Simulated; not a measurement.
# WC: stress in a strained cell

WC is deformed so: equal xx and yy strain of -1 %. What stress and forces result, by LAPW, PAW and all-electron datasets made for the crystal?

Computed with an electronic-structure code (DFT PBE, scalar-relativistic, unless a step's input says otherwise).

**1. The starting structure**

It takes space group P-6m2 (No. 187, hexagonal). The conventional cell has a = 2.901 Å, b = 2.901 Å, c = 2.829 Å, α = 90.00°, β = 90.00°, γ = 120.00°. W (site symmetry -6m2) has 6 C at 2.19 Å as nearest neighbours. C (site symmetry -6m2) has 6 W at 2.19 Å as nearest neighbours.

Coordinates:

```xyz
2
Lattice="2.9005 0.0000 0.0000 -1.4503 2.5119 0.0000 0.0000 0.0000 2.8290" Properties=species:S:1:pos:R:3 pbc="T T T"
W     0.0000    0.0000    0.0000
C     1.4503    0.8373    1.4145
```

Atoms are numbered in the order of the input: W1, C2.

**2. After the deformation**

Space group P-6m2 before, P-6m2 after.

**3. LAPW, all electrons**

input.yaml reads:

```yaml
crystal:
  lattice:
    - [2.8714964216, 0.0, 0.0]
    - [-1.4357482108, 2.486788848, 0.0]
    - [0.0, 0.0, 2.829]
  atoms:
    - { symbol: W, position: [0.0, 0.0, 0.0] }
    - { symbol: C, position: [0.6666666667, 0.3333333333, 0.5] }
kpoints:
  mp_grid: { grid: [13, 13, 12] }
  band_path:
    path:
      - [0.0, 0.0, 0.0]
      - [0.5, 0.0, 0.0]
      - [0.3333333333, 0.3333333333, 0.0]
      - [0.0, 0.0, 0.0]
      - [0.0, 0.0, 0.5]
      - [0.5, 0.0, 0.5]
      - [0.3333333333, 0.3333333333, 0.5]
      - [0.0, 0.0, 0.5]
      - [0.5, 0.0, 0.5]
    npoints: 5
scf:
  occupations: { method: fermi_dirac, width: 0.05 }
hamiltonian:
  xc: pbe
  pseudopotentials: { kind: all_electron, lapw: { basis_error: 0.001 } }
output:
  forces: true
  stress: true
  eigenvalues: true
```

Started as:

```
$ dft run input.yaml --threads 1 --pin off --max-ram 3072MiB --backend cpu --events-out ev --progress --plain --runs-dir out
```

Output (excerpt; [...] marks lines left out):

```text
LAPW: plane waves up to 9.459 Å⁻¹, error target 1.0e-3 eV per atom; small_component_spin mean_spin; C in spheres of 0.897 Å, 6 of its electrons in bands, Dirac shells []; W in spheres of 1.283 Å, 44 of its electrons in bands, Dirac shells []
[...]
Pseudopotentials: kind: all_electron
Pseudopotential: W, LAPW, valence charge 44, Koelling and Harmon's equation, gaussian nucleus
Pseudopotential: C, LAPW, valence charge 6, Koelling and Harmon's equation, gaussian nucleus
Functional definition: PBE
[...]
Crystal: 2 atoms, lattice volume = 20.201 Å³
Basis set: ecut = 340.91481343300546 eV, 315 PW (Γ), exchange–correlation at level 2
Bands: 30, of which v1, the nominal top of the filled ones, is band 25 counted from 1 (24 counted from 0)
Symmetry: 12 space group operations
Space group: P-6m2 (ITA 187), of the structure as read, at distance tolerance 2.7e-5 Å
k-points: 147 of 2028 (time reversal used)
[...]
SCF iter   1: F=—  HF=-440240.868181 eV  |F-HF|=—  |Δ(HF+E_count)|=         —  Δρ=1.29e-1  dr2=4.01e0  ethr=8.02e-3  ⟨swp⟩=2.0  Hψ=27316  notcnv=0
[...]
the basis was enlarged: its passes take 874.4 KiB over the memory plan, 1 of 1 planned eigensolver slots
[...]
SCF iter   8: F=-440239.330983 eV  HF=-440239.330983 eV  |F-HF|=1.11e-9  |Δ(HF+E_count)|=   3.79e-8  Δρ=4.77e-6  dr2=2.35e-9  ethr=3.03e-10  ⟨swp⟩=3.0  Hψ=13283  notcnv=0
[...]
NSCF: frozen V_eff on 41 k-points
SCF converged after 8 iterations
Free energy (F): -440239.330983 eV
[...]
E sigma→0 (E₀):  -440239.329580 eV
Entropy (-TS):   -0.002805 eV (-1.402 meV/atom)
Fermi energy:    26.466347 eV
[...]
--- Forces (eV/Å), atoms counted from 1 ---
  atom   1  W     -0.00000000    -0.00000000     0.00000000
  atom   2  C      0.00000000     0.00000000     0.00000000
[...]
--- Stress (GPa, compression-positive) ---
       18.985767      -0.000000       0.000000
       -0.000000      18.985767       0.000000
        0.000000       0.000000      12.627839
  P = ⅓ Tr σ = 16.8665 GPa (168.665 kbar)
--- Band table (eV; the first three rows and the last of 147) ---
[...]
```

Run time: 29 s. Hardware: 1 thread of Intel Xeon 6975P-C (Granite Rapids), shared host; peak memory 0.51 GiB.

Result: pressure 16.87 GPa; no gap.

**4. PAW with frozen cores**

input.yaml reads:

```yaml
crystal:
  lattice:
    - [2.8714964216, 0.0, 0.0]
    - [-1.4357482108, 2.486788848, 0.0]
    - [0.0, 0.0, 2.829]
  atoms:
    - { symbol: W, position: [0.0, 0.0, 0.0] }
    - { symbol: C, position: [0.6666666667, 0.3333333333, 0.5] }
kpoints:
  mp_grid: { grid: [13, 13, 12] }
scf:
  occupations: { method: fermi_dirac, width: 0.05 }
hamiltonian:
  xc: pbe
  pseudopotentials: { kind: paw }
output:
  forces: true
  stress: true
  eigenvalues: true
  efg: { contact_densities: true }
```

Started as:

```
$ dft run input.yaml --threads 1 --pin off --max-ram 3072MiB --backend cpu --events-out ev --progress --plain --runs-dir out
```

Output (excerpt; [...] marks lines left out):

```text
W: output.efg is read without spin–orbit coupling, which moves field gradients at and beside such atoms by some per cent and up to a factor of two; PAW files take it under magnetization.noncollinear and magnetization.spin_orbit
[...]
Pseudopotentials: kind: paw
Pseudopotential: W, paw, valence charge 14, recommended cutoff 420 eV (normal)
Pseudopotential: C, paw, valence charge 4, recommended cutoff 420 eV (normal)
[... 1 set-up line as earlier in the session ...]
[...]
Crystal: 2 atoms, lattice volume = 20.201 Å³
Basis set: ecut = 420 eV, 405 PW (Γ), exchange–correlation on 40×40×40 points (8 copies of the dense FFT grid, shifted against one another)
Bands: 13, of which v1, the nominal top of the filled ones, is band 9 counted from 1 (8 counted from 0)
[... 2 set-up lines as earlier in the session ...]
[...]
--- Forces (eV/Å), atoms counted from 1 ---
  atom   1  W     -0.00000000     0.00000000     0.00000000
  atom   2  C      0.00000000     0.00000000     0.00000000
[...]
--- Stress (GPa, compression-positive) ---
       18.930756      -0.000000       0.000000
       -0.000000      18.930756       0.000000
        0.000000       0.000000      12.571486
  P = ⅓ Tr σ = 16.8110 GPa (168.110 kbar)
--- PAW observables at the nuclei: V_zz in 10²¹ V/m², potentials from the cell's mean, atoms counted from 1 ---
  atom   1  W  V_zz =   -12.803615   η = 0.0000   by run symmetry: allowed
            electrostatic potential = -14819.217094 V   contact ρ = 8822034.268906 e/Å³
  atom   2  C  V_zz =    +0.131717   η = 0.0000   by run symmetry: allowed
            electrostatic potential = -432.816391 V   contact ρ = 868.175932 e/Å³
--- Band table (eV; the first three rows and the last of 147) ---
  k-point 0: bands = ["-52.6474", "-16.6839", "-16.5355", "-16.5355", "6.5828", "16.7489", "17.8448", "17.8448", "21.2279", "24.5744", "24.5744", "26.9539", "26.9539"]
[...]
```

Run time: 3.1 s. Hardware: 1 thread of Intel Xeon 6975P-C (Granite Rapids), shared host; peak memory 0.44 GiB.

Read from it: pressure 16.81 GPa; no gap; Vzz W1 -12.80 (η = 0.00), C2 0.13 (η = 0.00) (10²¹ V/m²).

**5. Datasets made for this crystal**

Changes to input.yaml since step 4:

```diff
@@ -14,3 +14,3 @@
   xc: pbe
-  pseudopotentials: { kind: paw }
+  pseudopotentials: { kind: all_electron, datasets: crystal }
 output:
```

Started as:

```
$ dft run input.yaml --threads 1 --pin off --max-ram 3072MiB --backend cpu --events-out ev --progress --plain --runs-dir out
```

Output (excerpt; [...] marks lines left out):

```text
[...]
band count auto-derived: 15 (N_el = 18.0; filled up to band 9; 13 by the electrons, moments and atoms)
W: output.efg is read without spin–orbit coupling, which moves field gradients at and beside such atoms by some per cent and up to a factor of two; PAW files take it under magnetization.noncollinear and magnetization.spin_orbit
[...]
[... 1 set-up line as earlier in the session ...]
Pseudopotential: W, paw, valence charge 28, recommended cutoff 340 eV (normal), Koelling and Harmon's equation, gaussian nucleus
Pseudopotential: C, paw, valence charge 4, recommended cutoff 340 eV (normal), Koelling and Harmon's equation, gaussian nucleus
[... 1 set-up line as earlier in the session ...]
[...]
Crystal: 2 atoms, lattice volume = 20.201 Å³
Basis set: ecut = 340 eV, 315 PW (Γ), exchange–correlation on 36×36×36 points (8 copies of the dense FFT grid, shifted against one another)
[...]
  atom   1  W     -0.00000000     0.00000000     0.00000000
  atom   2  C      0.00000000     0.00000000     0.00000000
[...]
--- Stress (GPa, compression-positive) ---
       18.983886      -0.000000       0.000000
       -0.000000      18.983886       0.000000
        0.000000       0.000000      12.623812
  P = ⅓ Tr σ = 16.8639 GPa (168.639 kbar)
  It holds what live shells' own plane waves past their cutoff add
--- PAW observables at the nuclei: V_zz in 10²¹ V/m², potentials from the cell's mean, atoms counted from 1 ---
  atom   1  W  V_zz =   -12.186427   η = 0.0000   by run symmetry: allowed
            electrostatic potential = -14819.034840 V   contact ρ = 8817695.724628 e/Å³
  atom   2  C  V_zz =    +0.102110   η = 0.0000   by run symmetry: allowed
            electrostatic potential = -432.836171 V   contact ρ = 868.323774 e/Å³
--- Band table (eV; the first three rows and the last of 147) ---
  k-point 0: bands = ["-47.4383", "-11.4780", "-11.3311", "-11.3311", "11.8021", "21.9689", "23.0655", "23.0655", "26.4471", "29.7953", "29.7953", "32.1707", "32.1707"]
[...]
```

Wall time 21 s (1 thread of Intel Xeon 6975P-C (Granite Rapids), shared host); peak memory 0.92 GiB.

This run gives: pressure 16.86 GPa; no gap; Vzz W1 -12.19 (η = 0.00), C2 0.10 (η = 0.00) (10²¹ V/m²).

**6. Stress and forces compared**

Stress (GPa, compression positive):

```csv
method,xx,yy,zz,yz,xz,xy
LAPW,18.99,18.99,12.63,0.00,0.00,0.00
PAW,18.93,18.93,12.57,0.00,0.00,0.00
crystal datasets,18.98,18.98,12.62,0.00,0.00,0.00
```

```
          method  pressure (GPa)  Vzz W1 (10²¹ V/m²)  Vzz C2 (10²¹ V/m²)  SCF cycles, all passes
            LAPW           16.87                   –                   –                       8
             PAW           16.81              -12.80                0.13                       6
crystal datasets           16.86              -12.19                0.10                       9
```

**7. Results**

```
                                 quantity                                              value
                                 pressure  LAPW 16.87, PAW 16.81, crystal datasets 16.86 GPa
largest shear or deviatoric stress (LAPW)                                           4.24 GPa
```

What this shows: The largest part of the stress beyond the pressure is 4.24 GPa in size, in the zz component; the atoms are carried along and not relaxed. No run of the undeformed cell stands beside it, so the pressure holds what the given cell had before the change. PAW: stress within 0.06 GPa of LAPW. Crystal datasets: stress within 0.01 GPa of LAPW. Spin-orbit coupling is left out, though the cell holds W; in elements this heavy it can shift bands and gaps by tenths of an eV.
